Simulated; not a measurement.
# HgTe: maximally localised Wannier functions, part 2 of 4

Aim: build maximally localised Wannier functions for HgTe from several sets of trial orbitals, and check spreads and centres, and how well the models interpolate the bands. Plan: PBE, anion s p, 6×6×6; PBE, anion s p, 4×4×4; PBE, anion p, 6×6×6; PBE, all s p, disentangled, 6×6×6; PBE, metal d and anion p, 6×6×6; PBE, metal d, 6×6×6; r2SCAN, anion s p, 6×6×6; r2SCAN, anion p, 6×6×6; r2SCAN, metal d and anion p, 6×6×6 (level, trial orbitals, Wannier mesh).

Plane waves, PAW; no spin-orbit coupling unless a run is so named.

## (4) PBE, anion p, 6×6×6

input.yaml

```yaml
crystal:
  lattice:
    - [0.0, 3.0204014056, 3.0204014056]
    - [3.0204014056, 0.0, 3.0204014056]
    - [3.0204014056, 3.0204014056, 0.0]
  atoms:
    - { symbol: Hg, position: [0.0, 0.0, 0.0] }
    - { symbol: Te, position: [0.5, 0.5, 0.5] }
kpoints:
  mp_grid: { grid: [6, 6, 6] }
  band_path:
    path:
      - [[0.0, 0.0, 0.0], [0.5, -3.472816891577e-35, 0.5], [0.625, 0.25, 0.625]]
      - [[0.375, 0.375, 0.75], [0.0, 0.0, 0.0], [0.5, 0.5, 0.5], [0.5, 0.25, 0.75], [0.5, -3.472816891577e-35, 0.5]]
    npoints: 10
hamiltonian:
  xc: pbe
scf:
  occupations: { method: fermi_dirac, width: 0.02 }
  n_extra_bands: 6
output:
  forces: false
  stress: false
  eigenvalues: true
  wannier:
    kmesh: [6, 6, 6]
    projections: [{ species: Te, l: p, shell: 5 }]
    minimise: true
    write_hr: true
    conv_tol: 1.0e-08
    max_iter: 3000
  write_density: true
  write_potential: true
  elf: true
  volumetric_format: npy
```

Launch:

```
dft run input.yaml --threads 4 --pin off --max-ram 3686MiB --backend cpu --events-out ev --progress --plain --runs-dir out
```

The log of the run:

```text
Warning: RAYON_NUM_THREADS=4 ignored (pool sized by the plan → 4); use --threads N
scf.n_extra_bands = 6 over 18 filled bands (N_el = 36.0): the run solves 24 bands
Engine: dft, aarch64-unknown-linux-gnu
Pseudopotentials: kind: paw
Pseudopotential: Hg, paw, valence charge 20, recommended cutoff 420 eV (normal), Hg.paw
Pseudopotential: Te, paw, valence charge 16, recommended cutoff 420 eV (normal), Te.paw
Functional definition: PBE
  parameter kappa = 0.804
  parameter beta = 0.06672455060314922
  exchange = pbe_x(kappa = kappa, mu = beta*pi^2/3)
  correlation = pbe_c(beta = beta)
Crystal: 2 atoms, lattice volume = 55.109 Å³
Basis set: ecut = 420 eV, 1067 PW (Γ)
Bands: 24, of which v1, the nominal top of the filled ones, is band 18 counted from 1 (17 counted from 0)
Symmetry: 48 space group operations
Space group: Fm-3m (ITA 225), of the structure as read, at distance tolerance 3.8e-5 Å
k-points: 16 of 216
Non-local potential: Hg, projectors of the file, l = 0: 3, l = 1: 2, l = 2: 2, l = 3: 1
Non-local potential: Te, projectors of the file, l = 0: 2, l = 1: 2, l = 2: 2, l = 3: 2
PAW form: soft (Blöchl's): semilocal exchange-correlation on the pseudo side does not see the compensation charge
PAW one-centre angular grid: Hg, 590 points (default); XC on 64 Gauss nodes
PAW one-centre angular grid: Te, 590 points (default); XC on 64 Gauss nodes
Initial density: superposition of atomic densities (neutral atoms: chi_scale 0, normalization atom), corrected by the library's trained network
Initial wavefunctions: pseudopotential atomic-orbital guess
Functional: x = pbe(κ = 0.804, μ = 0.2195149727645171), c = pbe(β = 0.06672455060314922)
SCF iter   1: F=—  HF=-20793.464416 eV  |F-HF|=—  |Δ(HF+E_count)|=         —  Δρ=1.62e-3  dr2=2.46e-3  ethr=1.77e-3  ⟨swp⟩=6.5  Hψ=1875  notcnv=0
preconditioner: auto → LDOS  [insulator: Δε(μ)=0.134 eV  Ē_g=12.264 eV  σ=0.020 eV  W_gap=0.59  n_scr=14 (ndim 8)  ℏωp=21.2 eV  f_vac=0.025  D(μ)=2.80/eV (n_scr^D=26)  ε∞_Penn≈4.0  β→1.0]
SCF iter   2: F=—  HF=-20793.463875 eV  |F-HF|=—  |Δ(HF+E_count)|=   5.40e-4  Δρ=1.11e-3  dr2=7.20e-4  ethr=6.83e-6  ⟨swp⟩=2.1  Hψ=745  notcnv=0  defer=22
SCF iter   3: F=—  HF=-20793.463787 eV  |F-HF|=—  |Δ(HF+E_count)|=   8.81e-5  Δρ=4.57e-4  dr2=2.21e-4  ethr=2.00e-6  ⟨swp⟩=2.2  Hψ=496  notcnv=0  defer=22
SCF iter   4: F=—  HF=-20793.463716 eV  |F-HF|=—  |Δ(HF+E_count)|=   7.18e-5  Δρ=1.26e-4  dr2=8.92e-6  ethr=6.15e-7  ⟨swp⟩=2.1  Hψ=506  notcnv=0  defer=22
SCF iter   5: F=—  HF=-20793.463701 eV  |F-HF|=—  |Δ(HF+E_count)|=   1.41e-5  Δρ=2.89e-5  dr2=4.91e-7  ethr=2.48e-8  ⟨swp⟩=2.0  Hψ=571  notcnv=0  defer=22
SCF iter   6: F=-20793.463701 eV  HF=-20793.463701 eV  |F-HF|=1.87e-8  |Δ(HF+E_count)|=   1.31e-7  Δρ=7.57e-6  dr2=3.65e-8  ethr=2.78e-10  ⟨swp⟩=6.9  Hψ=1608  notcnv=0
SCF 1 converged in 6 iterations: F = -20793.463701 eV  dr2 = 3.65e-8
NSCF: frozen V_eff on 62 k-points
NSCF: frozen V_eff on 19 k-points
WARN: eigensolver did not converge (k=16): 1 band(s) unlocked after 20 sweeps at ethr=1.79e-12 eV (storage-precision floor; scheduled 1.00e-12 eV) (lowest unlocked band 23, counted from 0; max residual 2.64e-6 eV among the unlocked bands, 2.64e-6 eV over every band; other slots of this pass that fall short are told together in one closing line; warning suppressed until the next SCF loop or pass starts)
the Wannier pass solved 19 of the 216 points of its mesh, and has the states at the others by symmetry: states obtained by the crystal's operations at points that were solved too leave a residual of 2.95e-13 eV (read by the count's bands and the next), within 4.17e-6 eV
NSCF: frozen V_eff on 19 k-points
the Wannier pass solved 19 of the 216 points of its mesh, and has the states at the others by symmetry: states obtained by the crystal's operations at points that were solved too leave a residual of 4.89e-13 eV (read by the count's bands and the next), within 4.17e-6 eV
SCF converged after 6 iterations
Free energy (F): -20793.463701 eV
Harris-Foulkes:  -20793.463701 eV  (|F-HF|=1.87e-8)
Internal energy: -20793.460431 eV  (E = F + TS)
E sigma→0 (E₀):  -20793.462066 eV
Entropy (-TS):   -0.003270 eV (-1.635 meV/atom)
Fermi energy:    11.747744 eV
--- Per-component energies (eV) ---
  E_band       = -662.915439
  E_kinetic    = 784.314244
  E_local      = -3923.104628  (includes V_loc(G=0)·N_el)
  E_nonlocal   = -238.026589
  E_hartree    = 1950.770970
  E_xc         = -344.979002
  E_vxc        = -366.834882  (∫ρ·V_xc dr)
  E_paw        = -14606.458046  (= ΣΔE_a)
  E_vpaw       = -820.793101  (= ΣTr[D̂ρ^β])
  E_aug_tail   = 0.000718  (compensation charges beyond the density's cutoff)
  E_ewald      = -4415.978099
  E_smearing   = -0.003270  (= −TS)
  E_closure    = 0.000000  (closes the sum)
  Σ components = -20793.463701   (vs F -20793.463701, Δ=0.00e0)
--- Band table (eV; the first three rows and the last of 16) ---
  k-point 0: bands = ["-103.1200", "-51.5681", "-51.5681", "-51.5681", "-25.0960", "-25.0960", "-25.0948", "-25.0948", "-25.0948", "-0.6049", "4.8431", "4.8431", "4.9026", "4.9026", "4.9026", "10.8161", "10.8717", "10.8717", "10.8717", "19.3694", "19.3694", "19.3694", "19.4735", "19.4735"]
  k-point 1: bands = ["-103.1200", "-51.5682", "-51.5681", "-51.5681", "-25.0959", "-25.0959", "-25.0947", "-25.0945", "-25.0945", "-0.3563", "4.7469", "4.7469", "4.8631", "4.9428", "4.9428", "8.4720", "11.1023", "11.1023", "13.0506", "17.2389", "17.9436", "17.9436", "19.2884", "20.0407"]
  k-point 2: bands = ["-103.1200", "-51.5684", "-51.5681", "-51.5681", "-25.0958", "-25.0958", "-25.0944", "-25.0938", "-25.0938", "0.2685", "4.5590", "4.5590", "4.6533", "5.0357", "5.0357", "6.6342", "11.6195", "11.6195", "14.1970", "15.7960", "16.2897", "16.2897", "20.2315", "21.3424"]
  k-point 15: bands = ["-103.1200", "-51.5684", "-51.5683", "-51.5683", "-25.0964", "-25.0951", "-25.0948", "-25.0934", "-25.0927", "0.6127", "4.7064", "4.8044", "4.9921", "5.1647", "5.6784", "7.4050", "7.7185", "8.7183", "12.3418", "17.3967", "17.7196", "19.6802", "21.6755", "23.1055"]
Wannier search: line search 1 of at most 3000: gauge-dependent spread (as the search counts it) 0.3144241 Å², largest recent change 5.2e-2 Å² and fall left 2.2e-5 Å² against conv_tol 1.0e-8 Å², 0 stops escaped
```

It took 2.1 s on 4 threads of Arm Neoverse V2, shared host; peak memory 0.38 GiB.

The eigensolver's warning concerns residuals under 0.0001 eV, too small to move the results.

wannier.win names the bands that the functions span: combinations of 16-19 (counted from 1; 18 are filled by count, though the bands overlap). Combinations are drawn from entangled bands, so such a model needn't follow any one band.

The head of wannier.spreads.toml:

```toml
omega_i_ang2 = 14.21686833838168
omega_d_ang2 = 0.00000000000000000000000008885724354042154
omega_od_ang2 = 0.23730934957326827
omega_total_ang2 = 14.454177687954948
least_projectability = 0.5763762547496867
b_vectors_match_mmn = true
n_iter = 26
converged = true
rejected_fitted_steps = 0
```

The functions (centres in Å, on-site energies from the highest level of the last filled band):

| n | x | y | z | spread (Å²) | on-site (eV) | nearest atoms | distance (Å) |
| --- | --- | --- | --- | --- | --- | --- | --- |
| 1 | 3.020 | 3.020 | 3.020 | 4.818 | -2.739 | Te2 | 0.00 |
| 2 | 3.020 | 3.020 | 3.020 | 4.818 | -2.739 | Te2 | 0.00 |
| 3 | 3.020 | 3.020 | 3.020 | 4.818 | -2.739 | Te2 | 0.00 |

The largest hoppings ⟨m, 0|H|n, R⟩, one of each Hermitian pair (signs follow the phases of the functions):

| m | n | R | distance (Å) | t (eV) |
| --- | --- | --- | --- | --- |
| 2 | 2 | 1 0 -1 | 4.27 | 0.653 |
| 1 | 1 | 1 0 0 | 4.27 | 0.653 |
| 3 | 3 | 1 -1 0 | 4.27 | 0.653 |
| 1 | 2 | 0 0 1 | 4.27 | 0.365 |
| 2 | 1 | 0 0 1 | 4.27 | 0.365 |
| 2 | 3 | 0 1 -1 | 4.27 | 0.365 |
| 3 | 2 | 0 1 -1 | 4.27 | 0.365 |
| 3 | 1 | 0 1 0 | 4.27 | -0.365 |
| 1 | 3 | 0 1 0 | 4.27 | -0.365 |
| 3 | 3 | 0 1 -1 | 4.27 | 0.363 |
| 3 | 3 | 0 1 0 | 4.27 | 0.363 |
| 1 | 1 | 0 0 1 | 4.27 | 0.363 |
| 2 | 2 | 0 0 1 | 4.27 | 0.363 |
| 1 | 1 | 0 1 0 | 4.27 | 0.363 |

Interpolated bands at the corners of the path, eV from the highest level of the last filled band:

| point | e1 | e2 | e3 |
| --- | --- | --- | --- |
| Γ | -1.07 | -1.07 | -1.07 |
| X | -4.75 | -2.69 | -2.69 |
| U | -4.70 | -4.15 | -1.76 |
| K | -4.70 | -4.15 | -1.76 |
| Γ | -1.07 | -1.07 | -1.07 |
| L | -5.91 | 0.00 | 0.00 |
| W | -3.69 | -3.68 | -2.98 |
| X | -4.75 | -2.69 | -2.69 |

Along the path each interpolated band stays within 0.76, 0.66, 0.74 eV of the nearest computed level, from the lowest band up.

## (5) PBE, all s p, disentangled, 6×6×6

Changes to input.yaml since step 4:

```diff
@@ -19,3 +19,3 @@
   occupations: { method: fermi_dirac, width: 0.02 }
-  n_extra_bands: 6
+  n_extra_bands: 8
 output:
@@ -26,3 +26,7 @@
     kmesh: [6, 6, 6]
-    projections: [{ species: Te, l: p, shell: 5 }]
+    projections:
+      - { species: Te, l: s, shell: 5 }
+      - { species: Te, l: p, shell: 5 }
+      - { species: Hg, l: s, shell: 6 }
+      - { species: Hg, l: p, shell: 6 }
     minimise: true
@@ -31,2 +35,3 @@
     max_iter: 3000
+    disentanglement: { window: [-14.06, 27.94], frozen_window: [5.44, 13.44] }
   write_density: true
```

Launch:

```
dft run input.yaml --threads 4 --pin off --max-ram 3686MiB --backend cpu --events-out ev --progress --plain --runs-dir out
```

The log of the run:

```text
Warning: RAYON_NUM_THREADS=4 ignored (pool sized by the plan → 4); use --threads N
Hg: the file doesn't list 6p, so it is added from the neutral free atom; the dataset's partial waves leave at most 2.0e-4 of an orbital's norm unspanned inside its sphere
scf.n_extra_bands = 8 over 18 filled bands (N_el = 36.0): the run solves 26 bands
Engine: dft, aarch64-unknown-linux-gnu
Pseudopotentials: kind: paw
Pseudopotential: Hg, paw, valence charge 20, recommended cutoff 420 eV (normal), Hg.paw
Pseudopotential: Te, paw, valence charge 16, recommended cutoff 420 eV (normal), Te.paw
Functional definition: PBE
  parameter kappa = 0.804
  parameter beta = 0.06672455060314922
  exchange = pbe_x(kappa = kappa, mu = beta*pi^2/3)
  correlation = pbe_c(beta = beta)
Crystal: 2 atoms, lattice volume = 55.109 Å³
Basis set: ecut = 420 eV, 1067 PW (Γ)
Bands: 26, of which v1, the nominal top of the filled ones, is band 18 counted from 1 (17 counted from 0)
Symmetry: 48 space group operations
Space group: Fm-3m (ITA 225), of the structure as read, at distance tolerance 3.8e-5 Å
k-points: 16 of 216
Non-local potential: Hg, projectors of the file, l = 0: 3, l = 1: 2, l = 2: 2, l = 3: 1
Non-local potential: Te, projectors of the file, l = 0: 2, l = 1: 2, l = 2: 2, l = 3: 2
PAW form: soft (Blöchl's): semilocal exchange-correlation on the pseudo side does not see the compensation charge
PAW one-centre angular grid: Hg, 590 points (default); XC on 64 Gauss nodes
PAW one-centre angular grid: Te, 590 points (default); XC on 64 Gauss nodes
Initial density: superposition of atomic densities (neutral atoms: chi_scale 0, normalization atom), corrected by the library's trained network
Initial wavefunctions: pseudopotential atomic-orbital guess
Functional: x = pbe(κ = 0.804, μ = 0.2195149727645171), c = pbe(β = 0.06672455060314922)
SCF iter   1: F=—  HF=-20793.464397 eV  |F-HF|=—  |Δ(HF+E_count)|=         —  Δρ=1.62e-3  dr2=2.46e-3  ethr=1.77e-3  ⟨swp⟩=6.2  Hψ=2011  notcnv=0
preconditioner: auto → LDOS  [insulator: Δε(μ)=0.134 eV  Ē_g=13.710 eV  σ=0.020 eV  W_gap=0.59  n_scr=14 (ndim 8)  ℏωp=21.2 eV  f_vac=0.025  D(μ)=2.80/eV (n_scr^D=26)  ε∞_Penn≈3.4  β→1.0]
SCF iter   2: F=—  HF=-20793.463874 eV  |F-HF|=—  |Δ(HF+E_count)|=   5.23e-4  Δρ=1.11e-3  dr2=7.22e-4  ethr=6.83e-6  ⟨swp⟩=2.1  Hψ=788  notcnv=0  defer=44
SCF iter   3: F=—  HF=-20793.463783 eV  |F-HF|=—  |Δ(HF+E_count)|=   9.13e-5  Δρ=4.58e-4  dr2=2.23e-4  ethr=2.01e-6  ⟨swp⟩=2.2  Hψ=524  notcnv=0  defer=44
SCF iter   4: F=—  HF=-20793.463714 eV  |F-HF|=—  |Δ(HF+E_count)|=   6.88e-5  Δρ=1.30e-4  dr2=9.46e-6  ethr=6.19e-7  ⟨swp⟩=2.0  Hψ=499  notcnv=0  defer=44
SCF iter   5: F=—  HF=-20793.463701 eV  |F-HF|=—  |Δ(HF+E_count)|=   1.23e-5  Δρ=2.93e-5  dr2=4.96e-7  ethr=2.63e-8  ⟨swp⟩=2.1  Hψ=587  notcnv=0  defer=44
SCF iter   6: F=-20793.463701 eV  HF=-20793.463701 eV  |F-HF|=1.65e-8  |Δ(HF+E_count)|=   1.28e-7  Δρ=7.51e-6  dr2=3.57e-8  ethr=2.78e-10  ⟨swp⟩=7.5  Hψ=1847  notcnv=0
SCF 1 converged in 6 iterations: F = -20793.463701 eV  dr2 = 3.57e-8
NSCF: frozen V_eff on 62 k-points
NSCF: frozen V_eff on 19 k-points
the Wannier pass solved 19 of the 216 points of its mesh, and has the states at the others by symmetry: states obtained by the crystal's operations at points that were solved too leave a residual of 2.68e-13 eV (read by the count's bands and the next), within 4.17e-6 eV
NSCF: frozen V_eff on 19 k-points
the Wannier pass solved 19 of the 216 points of its mesh, and has the states at the others by symmetry: states obtained by the crystal's operations at points that were solved too leave a residual of 3.32e-13 eV (read by the count's bands and the next), within 4.17e-6 eV
NSCF: frozen V_eff on 19 k-points
the Wannier pass solved 19 of the 216 points of its mesh, and has the states at the others by symmetry: states obtained by the crystal's operations at points that were solved too leave a residual of 8.43e-13 eV (read by the count's bands and the next), within 4.17e-6 eV
SCF converged after 6 iterations
Free energy (F): -20793.463701 eV
Harris-Foulkes:  -20793.463701 eV  (|F-HF|=1.65e-8)
Internal energy: -20793.460431 eV  (E = F + TS)
E sigma→0 (E₀):  -20793.462066 eV
Entropy (-TS):   -0.003270 eV (-1.635 meV/atom)
Fermi energy:    11.747745 eV
--- Per-component energies (eV) ---
  E_band       = -662.915266
  E_kinetic    = 784.314238
  E_local      = -3923.104428  (includes V_loc(G=0)·N_el)
  E_nonlocal   = -238.026620
  E_hartree    = 1950.770776
  E_xc         = -344.979005
  E_vxc        = -366.834887  (∫ρ·V_xc dr)
  E_paw        = -14606.458012  (= ΣΔE_a)
  E_vpaw       = -820.793026  (= ΣTr[D̂ρ^β])
  E_aug_tail   = 0.000718  (compensation charges beyond the density's cutoff)
  E_ewald      = -4415.978099
  E_smearing   = -0.003270  (= −TS)
  E_closure    = 0.000000  (closes the sum)
  Σ components = -20793.463701   (vs F -20793.463701, Δ=0.00e0)
--- Band table (eV; the first three rows and the last of 16) ---
  k-point 0: bands = ["-103.1200", "-51.5681", "-51.5681", "-51.5681", "-25.0960", "-25.0960", "-25.0948", "-25.0948", "-25.0948", "-0.6049", "4.8431", "4.8431", "4.9026", "4.9026", "4.9026", "10.8161", "10.8717", "10.8717", "10.8717", "19.3694", "19.3694", "19.3694", "19.4735", "19.4735", "19.4735", "19.7619"]
  k-point 1: bands = ["-103.1200", "-51.5682", "-51.5681", "-51.5681", "-25.0959", "-25.0959", "-25.0947", "-25.0945", "-25.0945", "-0.3563", "4.7469", "4.7469", "4.8631", "4.9429", "4.9429", "8.4720", "11.1023", "11.1023", "13.0506", "17.2389", "17.9436", "17.9436", "19.2884", "20.0407", "20.0407", "22.2908"]
  k-point 2: bands = ["-103.1199", "-51.5684", "-51.5681", "-51.5681", "-25.0957", "-25.0957", "-25.0944", "-25.0938", "-25.0938", "0.2685", "4.5590", "4.5590", "4.6533", "5.0357", "5.0357", "6.6342", "11.6195", "11.6195", "14.1970", "15.7960", "16.2897", "16.2897", "20.2315", "21.3424", "21.3424", "25.8723"]
  k-point 15: bands = ["-103.1199", "-51.5684", "-51.5683", "-51.5683", "-25.0964", "-25.0951", "-25.0947", "-25.0934", "-25.0927", "0.6127", "4.7064", "4.8044", "4.9921", "5.1647", "5.6784", "7.4050", "7.7185", "8.7183", "12.3418", "17.3967", "17.7196", "19.6802", "21.6755", "23.1055", "25.0383", "25.7907"]
Wannier search: line search 1 of at most 3000: gauge-dependent spread (as the search counts it) 6.3354147 Å², largest recent change 2.4e0 Å² and fall left 2.2e-2 Å² against conv_tol 1.0e-8 Å², 0 stops escaped
WARN: <dir> by an estimate from the overlaps, the levels of the selected subspace lie 0.023 eV from the frozen bands on average, midway between mesh points. Up to 0.02 eV counts as a good interpolation. More projections, another frozen window or a finer output.wannier.kmesh can bring them closer
```

Run time: 5.7 s. Hardware: 4 threads of Arm Neoverse V2, shared host; peak memory 0.5 GiB.

The windows are typed on the program's own energy scale, on which the last band filled by count tops at 11.94 eV (the bands overlap, so it is not filled everywhere).

The head of wannier.spreads.toml:

```toml
omega_i_ang2 = 19.925497650772343
omega_d_ang2 = 0.02244920149360253
omega_od_ang2 = 3.3935491294084663
omega_total_ang2 = 23.341495981674413
least_projectability = 0.21717767288941245
b_vectors_match_mmn = true
n_iter = 49
converged = true
rejected_fitted_steps = 0
dis_converged = true
dis_n_iter = 162
dis_n_moved = 0
dis_level_miss = 0.023223610897112085
```

The functions (centres in Å, on-site energies from the highest level of the last filled band):

| n | x | y | z | spread (Å²) | on-site (eV) | nearest atoms | distance (Å) |
| --- | --- | --- | --- | --- | --- | --- | --- |
| 1 | 3.353 | 2.688 | 2.688 | 3.027 | -1.384 | Te2 | 0.58 |
| 2 | 3.353 | 3.353 | 3.353 | 3.027 | -1.384 | Te2 | 0.58 |
| 3 | 2.688 | 2.688 | 3.353 | 3.027 | -1.384 | Te2 | 0.58 |
| 4 | 2.688 | 3.353 | 2.688 | 3.027 | -1.384 | Te2 | 0.58 |
| 5 | -0.404 | -0.404 | -0.404 | 2.809 | 2.100 | Hg1 | 0.70 |
| 6 | 0.404 | 0.404 | -0.404 | 2.809 | 2.100 | Hg1 | 0.70 |
| 7 | 0.404 | -0.404 | 0.404 | 2.809 | 2.100 | Hg1 | 0.70 |
| 8 | -0.404 | 0.404 | 0.404 | 2.809 | 2.099 | Hg1 | 0.70 |

The largest hoppings ⟨m, 0|H|n, R⟩, one of each Hermitian pair (signs follow the phases of the functions):

| m | n | R | distance (Å) | t (eV) |
| --- | --- | --- | --- | --- |
| 1 | 3 | 0 0 0 | 0.94 | 2.084 |
| 2 | 3 | 0 0 0 | 0.94 | 2.084 |
| 1 | 2 | 0 0 0 | 0.94 | -2.084 |
| 3 | 4 | 0 0 0 | 0.94 | 2.084 |
| 1 | 4 | 0 0 0 | 0.94 | -2.084 |
| 2 | 4 | 0 0 0 | 0.94 | -2.084 |
| 7 | 8 | 0 0 0 | 1.14 | -1.844 |
| 5 | 8 | 0 0 0 | 1.14 | -1.844 |
| 6 | 8 | 0 0 0 | 1.14 | 1.844 |
| 5 | 7 | 0 0 0 | 1.14 | -1.844 |
| 6 | 7 | 0 0 0 | 1.14 | 1.844 |
| 5 | 6 | 0 0 0 | 1.14 | 1.844 |
| 1 | 5 | 0 1 1 | 2.29 | -1.797 |
| 3 | 8 | 0 1 0 | 2.29 | 1.797 |

Interpolated bands at the corners of the path, eV from the highest level of the last filled band:

| point | e1 | e2 | e3 | e4 | e5 | e6 | e7 | e8 |
| --- | --- | --- | --- | --- | --- | --- | --- | --- |
| Γ | -12.49 | -1.12 | -1.07 | -1.07 | -1.07 | 7.54 | 7.54 | 7.54 |
| X | -6.14 | -4.75 | -3.06 | -2.69 | -2.69 | 9.09 | 9.09 | 10.67 |
| U | -6.39 | -4.96 | -4.09 | -1.85 | -0.27 | 6.88 | 7.01 | 9.75 |
| K | -6.39 | -4.96 | -4.09 | -1.85 | -0.27 | 6.88 | 7.01 | 9.75 |
| Γ | -12.49 | -1.12 | -1.07 | -1.07 | -1.07 | 7.54 | 7.54 | 7.54 |
| L | -11.16 | -5.91 | 0.00 | 0.00 | 2.58 | 3.67 | 3.76 | 3.76 |
| W | -6.22 | -4.74 | -3.74 | -3.70 | 1.57 | 4.53 | 9.58 | 9.61 |
| X | -6.14 | -4.75 | -3.06 | -2.69 | -2.69 | 9.09 | 9.09 | 10.67 |

Along the path each interpolated band stays within 1.84, 0.10, 0.06, 0.03, 0.28, 0.34, 1.03, 1.33 eV of the nearest computed level, from the lowest band up; bands outside the frozen window needn't match, and between the mesh's points a coarse mesh lets the others stray too.

Misses of an eV or more mean that the model does not follow those bands.

The least projectability is 0.22: some state is hardly reached by the trial orbitals.

(Continued in part 3 of 4.)
